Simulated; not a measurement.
# ScPt: a two-dimensional strain map, part 3 of 3

This session takes ScPt and sets out to strain the cell in the xy plane and along z independently.

DFT PBEsol, scalar-relativistic, plane waves, PAW. Earlier steps stand in the parts before.

### 21 At p = 0.025, q = 0.050

input.yaml reads:

```yaml
crystal:
  lattice:
    - [3.35175, 0.0, 0.0]
    - [0.0, 3.35175, 0.0]
    - [0.0, 0.0, 3.4335]
  atoms:
    - { symbol: Sc, position: [0.5, 0.5, 0.5] }
    - { symbol: Pt, position: [0.0, 0.0, 0.0] }
basis:
  ecutwfc: 420
kpoints:
  mp_grid: { grid: [14, 14, 14] }
hamiltonian:
  xc: pbesol
scf:
  occupations: { method: gaussian, width: 0.15 }
output:
  forces: true
  stress: true
  eigenvalues: true
```

Launch:

```sh
> dft run input.yaml --threads 1 --pin off --max-ram 2560MiB --backend cpu --events-out ev --progress --plain --runs-dir out
```

Standard output, cut to the lines that bear on the results:

```text
Warning: RAYON_NUM_THREADS=1 ignored (pool sized by the plan → 1); use --threads N
[...]
Pseudopotentials: kind: paw
Pseudopotential: Sc, paw, valence charge 11, recommended cutoff 420 eV (normal), Sc.paw
Pseudopotential: Pt, paw, valence charge 18, recommended cutoff 420 eV (normal), Pt.paw
Functional definition: PBEsol
[...]
Crystal: 2 atoms, lattice volume = 38.573 Å³
[...]
--- Stress (GPa, compression-positive) ---
      -12.245179       0.000000       0.000000
        0.000000     -12.245179       0.000000
        0.000000       0.000000     -14.046576
  P = ⅓ Tr σ = -12.8456 GPa (-128.456 kbar)
--- Band table (eV; the first three rows and the last of 288) ---
  k-point 0: bands = ["-83.3126", "-37.4761", "-37.4675", "-37.4675", "-34.7730", "-13.3942", "-13.3832", "-13.3832", "7.5042", "10.4878", "10.4983", "12.4972", "12.4972", "12.6132", "16.3336", "16.5007", "18.1793", "18.1847", "18.1847"]
[...]
```

It took 7.8 s on 1 thread of Arm Neoverse V2, shared host; peak memory 0.44 GiB.

### 22 Point p = 0.050, q = -0.025

input.yaml: that of step 21 with these lines changed.

```diff
@@ -2,5 +2,5 @@
   lattice:
-    - [3.35175, 0.0, 0.0]
-    - [0.0, 3.35175, 0.0]
-    - [0.0, 0.0, 3.4335]
+    - [3.4335, 0.0, 0.0]
+    - [0.0, 3.4335, 0.0]
+    - [0.0, 0.0, 3.18825]
   atoms:
```

Launch:

```sh
> dft run input.yaml --threads 1 --pin off --max-ram 2560MiB --backend cpu --events-out ev --progress --plain --runs-dir out
```

Standard output, cut to the lines that bear on the results:

```text
[...]
SCF converged after 6 iterations
Free energy (F): -14497.484314 eV
[...]
E sigma→0 (E₀):  -14497.476856 eV
Entropy (-TS):   -0.014916 eV (-7.458 meV/atom)
Fermi energy:    15.569525 eV
[...]
--- Forces (eV/Å), atoms counted from 1 ---
  atom   1  Sc    -0.00000000    -0.00000000    -0.00000000
  atom   2  Pt     0.00000000     0.00000000     0.00000000
[...]
--- Stress (GPa, compression-positive) ---
      -11.485602      -0.000000      -0.000000
       -0.000000     -11.485602      -0.000000
       -0.000000      -0.000000      -8.491385
  P = ⅓ Tr σ = -10.4875 GPa (-104.875 kbar)
--- Band table (eV; the first three rows and the last of 288) ---
  k-point 0: bands = ["-82.9086", "-37.0675", "-37.0633", "-37.0633", "-34.1949", "-12.8203", "-12.8203", "-12.7783", "7.8535", "10.8032", "10.8205", "12.7143", "13.1007", "13.1007", "16.6258", "17.2148", "18.7985", "18.7985", "18.8114"]
[...]
```

It took 7.7 s on 1 thread of Arm Neoverse V2, shared host; peak memory 0.43 GiB.

### 23 Point p = 0.050, q = 0.025

input.yaml: that of step 22 with these lines changed.

```diff
@@ -4,3 +4,3 @@
     - [0.0, 3.4335, 0.0]
-    - [0.0, 0.0, 3.18825]
+    - [0.0, 0.0, 3.35175]
   atoms:
```

Launch:

```sh
> dft run input.yaml --threads 1 --pin off --max-ram 2560MiB --backend cpu --events-out ev --progress --plain --runs-dir out
```

Standard output, cut to the lines that bear on the results:

```text
[...]
SCF converged after 6 iterations
Free energy (F): -14497.352106 eV
[...]
E sigma→0 (E₀):  -14497.344831 eV
Entropy (-TS):   -0.014551 eV (-7.276 meV/atom)
Fermi energy:    14.600496 eV
[...]
--- Forces (eV/Å), atoms counted from 1 ---
  atom   1  Sc     0.00000000     0.00000000     0.00000000
  atom   2  Pt    -0.00000000    -0.00000000     0.00000000
[...]
--- Stress (GPa, compression-positive) ---
      -15.491080       0.000000       0.000000
        0.000000     -15.491080       0.000000
        0.000000       0.000000     -13.733758
  P = ⅓ Tr σ = -14.9053 GPa (-149.053 kbar)
--- Band table (eV; the first three rows and the last of 288) ---
  k-point 0: bands = ["-83.7033", "-37.8623", "-37.8623", "-37.8545", "-35.2919", "-13.9081", "-13.9081", "-13.8973", "7.1839", "10.1815", "10.1880", "12.0680", "12.1849", "12.1849", "15.8449", "16.0144", "17.6341", "17.6341", "17.6384"]
[...]
```

It took 8.1 s on 1 thread of Arm Neoverse V2, shared host; peak memory 0.45 GiB.

### 24 p = -0.025, q = -0.025

input.yaml: that of step 23 with these lines changed.

```diff
@@ -2,5 +2,5 @@
   lattice:
-    - [3.4335, 0.0, 0.0]
-    - [0.0, 3.4335, 0.0]
-    - [0.0, 0.0, 3.35175]
+    - [3.18825, 0.0, 0.0]
+    - [0.0, 3.18825, 0.0]
+    - [0.0, 0.0, 3.18825]
   atoms:
```

Launch:

```sh
> dft run input.yaml --threads 1 --pin off --max-ram 2560MiB --backend cpu --events-out ev --progress --plain --runs-dir out
```

Standard output, cut to the lines that bear on the results:

```text
[...]
SCF converged after 6 iterations
Free energy (F): -14497.534500 eV
[...]
E sigma→0 (E₀):  -14497.528049 eV
Entropy (-TS):   -0.012902 eV (-6.451 meV/atom)
Fermi energy:    18.673080 eV
[...]
--- Forces (eV/Å), atoms counted from 1 ---
  atom   1  Sc     0.00000000    -0.00000000    -0.00000000
  atom   2  Pt    -0.00000000     0.00000000     0.00000000
[...]
--- Stress (GPa, compression-positive) ---
       11.703117       0.000000       0.000000
        0.000000      11.703117       0.000000
        0.000000       0.000000      11.703117
  P = ⅓ Tr σ = 11.7031 GPa (117.031 kbar)
--- Band table (eV; the first three rows and the last of 120) ---
  k-point 0: bands = ["-80.1970", "-34.3725", "-34.3725", "-34.3725", "-30.6902", "-9.3083", "-9.3083", "-9.3083", "10.1314", "12.9061", "12.9061", "15.6285", "15.6285", "15.6285", "20.2748", "20.2748", "22.5232", "22.5232", "22.5232"]
[...]
```

Wall time 3.1 s (1 thread of Arm Neoverse V2, shared host); peak memory 0.35 GiB.

### 25 At p = -0.025, q = 0.025

input.yaml: that of step 24 with these lines changed.

```diff
@@ -4,3 +4,3 @@
     - [0.0, 3.18825, 0.0]
-    - [0.0, 0.0, 3.18825]
+    - [0.0, 0.0, 3.35175]
   atoms:
@@ -20 +20,5 @@
   eigenvalues: true
+  write_density: true
+  write_potential: true
+  elf: true
+  volumetric_format: npy
```

Launch:

```sh
> dft run input.yaml --threads 1 --pin off --max-ram 2560MiB --backend cpu --events-out ev --progress --plain --runs-dir out
```

Standard output, cut to the lines that bear on the results:

```text
[...]
SCF converged after 6 iterations
Free energy (F): -14497.591749 eV
[...]
E sigma→0 (E₀):  -14497.583551 eV
Entropy (-TS):   -0.016396 eV (-8.198 meV/atom)
Fermi energy:    17.580840 eV
[...]
--- Forces (eV/Å), atoms counted from 1 ---
  atom   1  Sc     0.00000000     0.00000000     0.00000000
  atom   2  Pt    -0.00000000     0.00000000     0.00000000
[...]
--- Stress (GPa, compression-positive) ---
        3.801684       0.000000       0.000000
        0.000000       3.801684       0.000000
        0.000000       0.000000       0.263354
  P = ⅓ Tr σ = 2.6222 GPa (26.222 kbar)
--- Band table (eV; the first three rows and the last of 288) ---
  k-point 0: bands = ["-81.1550", "-35.3349", "-35.3161", "-35.3161", "-31.9240", "-10.5675", "-10.5263", "-10.5263", "9.3137", "12.1611", "12.1856", "14.6025", "14.6025", "14.8820", "18.8823", "19.2887", "21.1995", "21.2155", "21.2155"]
[...]
```

Run time: 9.8 s. Hardware: 1 thread of Arm Neoverse V2, shared host; peak memory 0.42 GiB.

Density in a lattice plane of the grid's cell (edges 3.19 and 3.35 Å, at 0.000 of the third edge), which holds Pt.

Ten even steps from '0' (0.11 e/Å³) to '9' (12.12 e/Å³):
```
9876421000000000124678
7764310000000000013467
5543210000000000012345
3321100000000000001123
1110000000000000000011
0000000000000000000000
0000000000000000000000
0000000000000000000000
0000000000000000000000
0000000000000000000000
0000000000000000000000
0000000000000000000000
0000000000000000000000
0000000000000000000000
1110000000000000000011
3321100000000000001123
5543210000000000012345
7764310000000000013467
9876421000000000124678
9986421000000000124689
```
Columns run along the first of these edges and rows up along the second, over one cell in 22 and 20 even steps from the bottom left corner. Atoms in the plane (fractional): Pt at (0.00, 0.00).

ELF in the same plane.

Ten even steps from '0' (0.12) to '9' (0.69):
```
9999864323333323468999
9998764333333333467899
9987654333333333456789
7776543344434443345677
5554434444434444434455
3333344443333344443333
3333344433222334443333
3333444322111223444333
3333333221000122333333
3333333210000012333333
3333333221000122333333
3333444322111223444333
3333344433222334443333
3333344443333344443333
5554434444434444434455
7776543344434443345677
9987654333333333456789
9998764333333333467899
9999864323333323468999
9999865322333223568999
```
Columns run along the first of these edges and rows up along the second, over one cell in 22 and 20 even steps from the bottom left corner. Atoms in the plane (fractional): Pt at (0.00, 0.00).

Both are smooth fields of the valence electrons: close to the nuclei they are not physical.

### 26 At p = 0.025, q = -0.025

input.yaml: that of step 25 with these lines changed.

```diff
@@ -2,5 +2,5 @@
   lattice:
-    - [3.18825, 0.0, 0.0]
-    - [0.0, 3.18825, 0.0]
-    - [0.0, 0.0, 3.35175]
+    - [3.35175, 0.0, 0.0]
+    - [0.0, 3.35175, 0.0]
+    - [0.0, 0.0, 3.18825]
   atoms:
@@ -20,5 +20 @@
   eigenvalues: true
-  write_density: true
-  write_potential: true
-  elf: true
-  volumetric_format: npy
```

Launch:

```sh
> dft run input.yaml --threads 1 --pin off --max-ram 2560MiB --backend cpu --events-out ev --progress --plain --runs-dir out
```

Standard output, cut to the lines that bear on the results:

```text
Warning: RAYON_NUM_THREADS=1 ignored (pool sized by the plan → 1); use --threads N
[...]
Pseudopotentials: kind: paw
Pseudopotential: Sc, paw, valence charge 11, recommended cutoff 420 eV (normal), Sc.paw
Pseudopotential: Pt, paw, valence charge 18, recommended cutoff 420 eV (normal), Pt.paw
Functional definition: PBEsol
[...]
Crystal: 2 atoms, lattice volume = 35.818 Å³
[...]
--- Stress (GPa, compression-positive) ---
       -5.716752       0.000000       0.000000
        0.000000      -5.716752       0.000000
        0.000000       0.000000      -2.969126
  P = ⅓ Tr σ = -4.8009 GPa (-48.009 kbar)
--- Band table (eV; the first three rows and the last of 288) ---
  k-point 0: bands = ["-82.0676", "-36.2314", "-36.2314", "-36.2253", "-33.1013", "-11.7289", "-11.7289", "-11.6927", "8.5488", "11.4691", "11.4697", "13.6056", "13.8851", "13.8851", "17.7628", "18.1810", "19.9508", "19.9508", "19.9631"]
[...]
```

It took 7.6 s on 1 thread of Arm Neoverse V2, shared host; peak memory 0.43 GiB.

### 27 p = 0.025, q = 0.025

input.yaml: that of step 26 with these lines changed.

```diff
@@ -4,3 +4,3 @@
     - [0.0, 3.35175, 0.0]
-    - [0.0, 0.0, 3.18825]
+    - [0.0, 0.0, 3.35175]
   atoms:
```

Launch:

```sh
> dft run input.yaml --threads 1 --pin off --max-ram 2560MiB --backend cpu --events-out ev --progress --plain --runs-dir out
```

Standard output, cut to the lines that bear on the results:

```text
Warning: RAYON_NUM_THREADS=1 ignored (pool sized by the plan → 1); use --threads N
[...]
Pseudopotentials: kind: paw
Pseudopotential: Sc, paw, valence charge 11, recommended cutoff 420 eV (normal), Sc.paw
Pseudopotential: Pt, paw, valence charge 18, recommended cutoff 420 eV (normal), Pt.paw
Functional definition: PBEsol
[...]
Crystal: 2 atoms, lattice volume = 37.654 Å³
[...]
--- Stress (GPa, compression-positive) ---
      -10.539160       0.000000       0.000000
       -0.000000     -10.539160       0.000000
        0.000000       0.000000     -10.539160
  P = ⅓ Tr σ = -10.5392 GPa (-105.392 kbar)
--- Band table (eV; the first three rows and the last of 120) ---
  k-point 0: bands = ["-82.9133", "-37.0728", "-37.0728", "-37.0728", "-34.2408", "-12.8564", "-12.8564", "-12.8564", "7.8345", "10.8076", "10.8076", "12.9317", "12.9317", "12.9317", "16.9209", "16.9209", "18.7430", "18.7430", "18.7430"]
[...]
```

Wall time 3.4 s (1 thread of Arm Neoverse V2, shared host); peak memory 0.36 GiB.

### 28 The scan collected

Energy above the undisturbed cell in meV/atom; points alike by symmetry are filled in, and a dash was not computed:

```csv
p \ q,-0.050,-0.025,0.000,0.025,0.050
-0.050,191.4,127.9,83.6,53.9,37.6
-0.025,76.5,37.8,16.0,9.2,14.1
0.000,19.7,3.3,0.0,10.6,32.8
0.025,10.7,14.8,28.2,52.7,88.2
0.050,42.7,62.9,92.1,129.0,174.8
```

Pressure in GPa:

```csv
p \ q,-0.050,-0.025,0.000,0.025,0.050
-0.050,30.0,23.2,17.2,11.9,7.0
-0.025,17.1,11.7,6.9,2.6,-1.2
0.000,6.7,2.5,-1.4,-4.8,-7.7
0.025,-1.4,-4.8,-7.8,-10.5,-12.8
0.050,-7.8,-10.5,-12.8,-14.9,-16.7
```

### 29 Summary of results

This closing draws on all 3 parts.

| quantity | value |
| --- | --- |
| highest point | 191.4 meV/atom at (p, q) = (-0.050, -0.050) |
| lowest point away from the origin | 3.3 meV/atom at (0.000, -0.025) |

What this shows: No computed point lies below the origin. At |p| = |q| = 0.050, points where p and q have the same sign cost 183.1 meV/atom on average, those of opposite sign 40.2: stretching in the plane is cheaper with a contraction along z. Spin-orbit coupling is left out for Pt.
